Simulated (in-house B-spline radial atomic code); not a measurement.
# Pa⁷¹⁺: binding energies from hole states

How much more does a second hole in Pa⁷¹⁺ cost because of the first?

Program: in-house B-spline radial atomic code version 1. Level of theory: Dirac-Hartree-Fock, average of configuration, Fermi nucleus, basis-set limit. These are calculated values, not measurements, unless marked.

## 1. Starting point

* element: protactinium (Z = 91)
* charge: +71
* electrons: 20
* configuration: [Ar] 3d2
* Hamiltonian: Dirac-Coulomb
* nucleus: Fermi, rms radius 5.700 fm

The outer shells:

[Ar] 3d2
```
[Ar] core
3d [↑ ][↑ ][  ][  ][  ]
```

The boxes draw the filling by Hund's rule, which heavy ions in jj coupling don't follow; these runs average over all states of the configuration.

The run's settings:

```ini
Z = 91
electrons = 20.0
configuration = [Ar] 3d2
hamiltonian = dirac
method = hf
spin_polarised = False
nucleus = fermi
rms_radius = 5.699522479557397
mass_number = 231
atomic_mass = 231.0358825
speed_of_light = 137.035999084
```

The reference is known from an earlier run: -21470.532110 hartree in all. Up to eight levels, counted from the top:

```
orbital  occupation  energy (eV)  <r> (bohr)
  2s1/2           2     -26924.3     0.05705
  2p1/2           2     -26175.8     0.04629
  2p3/2           4     -22494.4     0.05610
  3s1/2           2     -10418.9      0.1423
  3p1/2           2     -10108.7      0.1330
  3p3/2           4     -9150.21      0.1482
  3d3/2         0.8     -8789.08      0.1264
  3d5/2         1.2     -8585.48      0.1309
```

Single holes known from earlier runs (ΔSCF): 1s 119190.1 eV, 2p1/2 26160.8 eV, 2p3/2 22483.1 eV, 3s 10417.4 eV, 3p1/2 10106.7 eV, 3d 8664.96 eV.

## 2. The 2p1/2 and 3s holes

In configurations, a minus sign after the shell means j = l − 1/2 and a plus sign j = l + 1/2; the count of electrons follows.

Settings: those of step 1 with these lines changed.

```diff
@@ -1,4 +1,4 @@
 Z = 91
-electrons = 20.0
-configuration = [Ar] 3d2
+electrons = 18.0
+configuration = 1s2 2s2 2p-1 2p+4 3s1 3p6 3d2
 hamiltonian = dirac
```

Main fields of the result record, rounded:

```text
{
  "status": "converged",
  "iterations": 7,
  "energy [hartree]": {"total": -20118.215686, "kinetic": 25247.8154862, "nuclear": -47002.0542709, "coulomb": 1835.08667849, "exact_exchange": -199.0635798},
  "breit [hartree]": {"gaunt": 30.17128, "retardation": -2.918386, "frequency_dependence": -0.943238},
  "qed [hartree]": {"self_energy": 31.30001, "uehling": -7.693179, "wichmann_kroll": 0.4039153},
  "recoil [hartree]": 0.03350511,
  "total_with_corrections [hartree]": -20067.8617856,
  "orbitals [hartree, bohr; first row names the columns]": [
    ["name", "occ", "eps", "<r>"],
    ["1s1/2", 2.0, -4416.4851, 0.013864],
    ["2s1/2", 2.0, -1012.0817, 0.056819],
    ["2p1/2", 1.0, -988.84922, 0.04617],
    ["2p3/2", 4.0, -850.59082, 0.055692],
    ["3s1/2", 1.0, -397.25359, 0.14064],
    ["3p1/2", 2.0, -385.61761, 0.13125],
    ["3p3/2", 4.0, -349.7299, 0.14623],
    ["3d3/2", 0.8, -337.79084, 0.12433],
    ["3d5/2", 1.2, -330.17117, 0.12869]
  ],
  "sum_r [bohr^k]": {"-1": 516.634, "1": 1.652255, "2": 0.2255215},
  "energy_minus_base [hartree]": 1352.31642,
  "energy_minus_base_with_corrections [hartree]": 1347.88669
}
```

Wall time 0.59 s (1 thread, shared host).

energy_minus_base is the energy less that of the reference run.

## 3. The 1s and 3s holes

Settings: those of step 2 with these lines changed.

```diff
@@ -2,3 +2,3 @@
 electrons = 18.0
-configuration = 1s2 2s2 2p-1 2p+4 3s1 3p6 3d2
+configuration = 1s1 2s2 2p6 3s1 3p6 3d2
 hamiltonian = dirac
```

From the record:

```text
{
  "status": "converged",
  "iterations": 14,
  "energy [hartree]": {"total": -16698.5917395, "kinetic": 20809.4794823, "nuclear": -39060.2362153, "coulomb": 1703.42633156, "exact_exchange": -151.261338146},
  "breit [hartree]": {"gaunt": 15.03664, "retardation": -1.873267, "frequency_dependence": -0.4373883},
  "qed [hartree]": {"self_energy": 19.4108, "uehling": -4.632463, "wichmann_kroll": 0.2437445},
  "recoil [hartree]": 0.02931185,
  "total_with_corrections [hartree]": -16670.8143587,
  "orbitals [hartree, bohr; first row names the columns]": [
    ["name", "occ", "eps", "<r>"],
    ["1s1/2", 1.0, -4423.1818, 0.014488],
    ["2s1/2", 2.0, -1017.5977, 0.056572],
    ["2p1/2", 2.0, -995.74198, 0.045616],
    ["2p3/2", 4.0, -854.75273, 0.055425],
    ["3s1/2", 1.0, -432.77609, 0.13947],
    ["3p1/2", 2.0, -387.65056, 0.1307],
    ["3p3/2", 4.0, -350.61672, 0.14585],
    ["3d3/2", 0.8, -338.28868, 0.12403],
    ["3d5/2", 1.2, -330.31643, 0.12857]
  ],
  "sum_r [bohr^k]": {"-1": 429.3103, "1": 1.678341, "2": 0.2264542},
  "energy_minus_base [hartree]": 4771.94037,
  "energy_minus_base_with_corrections [hartree]": 4744.93412
}
```

It took 1 s on 1 thread, shared host.

Radial density 4πr²n(r) and radial functions P(r) = rR(r):

| r (bohr) | 4πr²n | 1s1/2 | 3s1/2 | 3d5/2 |
| --- | --- | --- | --- | --- |
| 0.000969 | 12.08 | 2.7532 | 0.3207 | 0.0001 |
| 0.00135 | 18.57 | 3.4125 | 0.3909 | 0.0002 |
| 0.00188 | 27.71 | 4.1694 | 0.4655 | 0.0004 |
| 0.00261 | 39.67 | 4.9888 | 0.5349 | 0.0010 |
| 0.00363 | 54.01 | 5.8197 | 0.5829 | 0.0026 |
| 0.00504 | 68.55 | 6.5412 | 0.5799 | 0.0066 |
| 0.00701 | 79.85 | 6.9917 | 0.4808 | 0.0163 |
| 0.00975 | 84.66 | 6.9595 | 0.2275 | 0.0394 |
| 0.0136 | 85.48 | 6.2601 | -0.2369 | 0.0932 |
| 0.0189 | 94.71 | 4.8952 | -0.8966 | 0.2093 |
| 0.0262 | 124.0 | 3.1452 | -1.5953 | 0.4410 |
| 0.0365 | 156.7 | 1.4954 | -1.9578 | 0.8673 |
| 0.0507 | 145.6 | 0.4763 | -1.4329 | 1.5220 |
| 0.0706 | 94.41 | 0.1597 | 0.2111 | 2.3124 |
| 0.0981 | 76.74 | 0.2230 | 2.1956 | 2.8640 |
| 0.136 | 77.53 | 0.2801 | 3.0110 | 2.6966 |
| 0.190 | 36.54 | 0.1915 | 2.0751 | 1.7208 |
| 0.264 | 5.220 | 0.0660 | 0.7167 | 0.6507 |
| 0.367 | 0.1518 | 0.0095 | 0.1036 | 0.1177 |
| 0.510 | 0.0005234 | 0.0004 | 0.0047 | 0.0077 |

Clear maxima of the radial density (full grid of the record): 0.043, 0.12 bohr.

## 4. The 2p3/2 and 3d holes

Settings: those of step 3 with these lines changed.

```diff
@@ -2,3 +2,3 @@
 electrons = 18.0
-configuration = 1s1 2s2 2p6 3s1 3p6 3d2
+configuration = 1s2 2s2 2p-2 2p+3 3s2 3p6 3d1
 hamiltonian = dirac
```

From the record:

```text
{
  "status": "converged",
  "iterations": 7,
  "energy [hartree]": {"total": -20317.558395, "kinetic": 25941.0372, "nuclear": -47909.4316522, "coulomb": 1861.79003962, "exact_exchange": -210.953982489},
  "breit [hartree]": {"gaunt": 31.82451, "retardation": -2.919926, "frequency_dependence": -0.7247559},
  "qed [hartree]": {"self_energy": 31.8239, "uehling": -7.898279, "wichmann_kroll": 0.414988},
  "recoil [hartree]": 0.033237,
  "total_with_corrections [hartree]": -20265.0047213,
  "orbitals [hartree, bohr; first row names the columns]": [
    ["name", "occ", "eps", "<r>"],
    ["1s1/2", 2.0, -4410.6716, 0.013871],
    ["2s1/2", 2.0, -1011.4594, 0.05683],
    ["2p1/2", 2.0, -986.51084, 0.046054],
    ["2p3/2", 3.0, -849.91912, 0.055966],
    ["3s1/2", 2.0, -396.9591, 0.14073],
    ["3p1/2", 2.0, -386.3208, 0.13133],
    ["3p3/2", 4.0, -349.88408, 0.14612],
    ["3d3/2", 0.4, -338.42039, 0.12418],
    ["3d5/2", 0.6, -330.36175, 0.12875]
  ],
  "sum_r [bohr^k]": {"-1": 526.6085, "1": 1.656919, "2": 0.2286715},
  "energy_minus_base [hartree]": 1152.97371,
  "energy_minus_base_with_corrections [hartree]": 1150.74376
}
```

It took 0.56 s on 1 thread, shared host.

## 5. The 3p1/2 and 3d holes

Settings: those of step 4 with these lines changed.

```diff
@@ -2,3 +2,3 @@
 electrons = 18.0
-configuration = 1s2 2s2 2p-2 2p+3 3s2 3p6 3d1
+configuration = 1s2 2s2 2p6 3s2 3p-1 3p+4 3d1
 hamiltonian = dirac
```

From the record:

```text
{
  "status": "converged",
  "iterations": 7,
  "energy [hartree]": {"total": -20774.3371688, "kinetic": 26302.0052898, "nuclear": -48806.772262, "coulomb": 1954.25916449, "exact_exchange": -223.829361111},
  "breit [hartree]": {"gaunt": 33.21418, "retardation": -3.151219, "frequency_dependence": -0.9291101},
  "qed [hartree]": {"self_energy": 31.95057, "uehling": -7.867254, "wichmann_kroll": 0.4132979},
  "recoil [hartree]": 0.03368171,
  "total_with_corrections [hartree]": -20720.6730215,
  "orbitals [hartree, bohr; first row names the columns]": [
    ["name", "occ", "eps", "<r>"],
    ["1s1/2", 2.0, -4400.8057, 0.013874],
    ["2s1/2", 2.0, -1006.1351, 0.056959],
    ["2p1/2", 2.0, -978.71559, 0.046262],
    ["2p3/2", 4.0, -843.38256, 0.055968],
    ["3s1/2", 2.0, -394.86557, 0.14128],
    ["3p1/2", 1.0, -384.53288, 0.13189],
    ["3p3/2", 4.0, -348.3012, 0.14689],
    ["3d3/2", 0.4, -335.9397, 0.12497],
    ["3d5/2", 0.6, -328.69926, 0.12943]
  ],
  "sum_r [bohr^k]": {"-1": 536.4689, "1": 1.587736, "2": 0.214032},
  "energy_minus_base [hartree]": 696.194941,
  "energy_minus_base_with_corrections [hartree]": 695.075457
}
```

Wall time 0.56 s (1 thread, shared host).

## 6. The 1s and 1s holes

Settings: those of step 5 with these lines changed.

```diff
@@ -2,3 +2,3 @@
 electrons = 18.0
-configuration = 1s2 2s2 2p6 3s2 3p-1 3p+4 3d1
+configuration = 2s2 2p6 3s2 3p6 3d2
 hamiltonian = dirac
```

From the record:

```text
{
  "status": "converged",
  "iterations": 7,
  "energy [hartree]": {"total": -12644.0026366, "kinetic": 15432.9988999, "nuclear": -29487.0488995, "coulomb": 1567.14748416, "exact_exchange": -157.100121195},
  "breit [hartree]": {"gaunt": 7.812858, "retardation": -0.4490188, "frequency_dependence": -0.01802914},
  "qed [hartree]": {"self_energy": 7.759434, "uehling": -1.587117, "wichmann_kroll": 0.08335118},
  "recoil [hartree]": 0.02659958,
  "total_with_corrections [hartree]": -12630.3745584,
  "orbitals [hartree, bohr; first row names the columns]": [
    ["name", "occ", "eps", "<r>"],
    ["2s1/2", 2.0, -1030.7043, 0.056069],
    ["2p1/2", 2.0, -1013.611, 0.045027],
    ["2p3/2", 4.0, -867.31874, 0.054876],
    ["3s1/2", 2.0, -401.38051, 0.13929],
    ["3p1/2", 2.0, -392.32924, 0.12937],
    ["3p3/2", 4.0, -354.10766, 0.1446],
    ["3d3/2", 0.8, -341.06808, 0.12292],
    ["3d5/2", 1.2, -332.78753, 0.12754]
  ],
  "sum_r [bohr^k]": {"-1": 324.0601, "1": 1.788798, "2": 0.2445721},
  "energy_minus_base [hartree]": 8826.52947,
  "energy_minus_base_with_corrections [hartree]": 8785.37392
}
```

Run time: 0.51 s. Hardware: 1 thread, shared host.

## 7. Results

| two holes | ΔSCF (eV) | less the two single holes (eV) |
| --- | --- | --- |
| 2p1/2 and 3s | 36798.4 | 220.21 |
| 1s and 3s | 129851.1 | 243.58 |
| 2p3/2 and 3d | 31374.0 | 225.96 |
| 3p1/2 and 3d | 18944.4 | 172.73 |
| 1s and 1s | 240182.1 | 1801.82 |

**Reading.** Two holes cost more than the sum of each, because the second electron leaves a more charged ion. The excess runs from 172.7 eV (3p1/2 and 3d) to 1801.8 eV (1s and 1s); it tends to be largest where both holes are compact. Two partly filled shells share a symmetry and can mix in the average, which may lower the energy, in these hole states: 1s and 3s. Values are for the free ion, measured from the vacuum level.
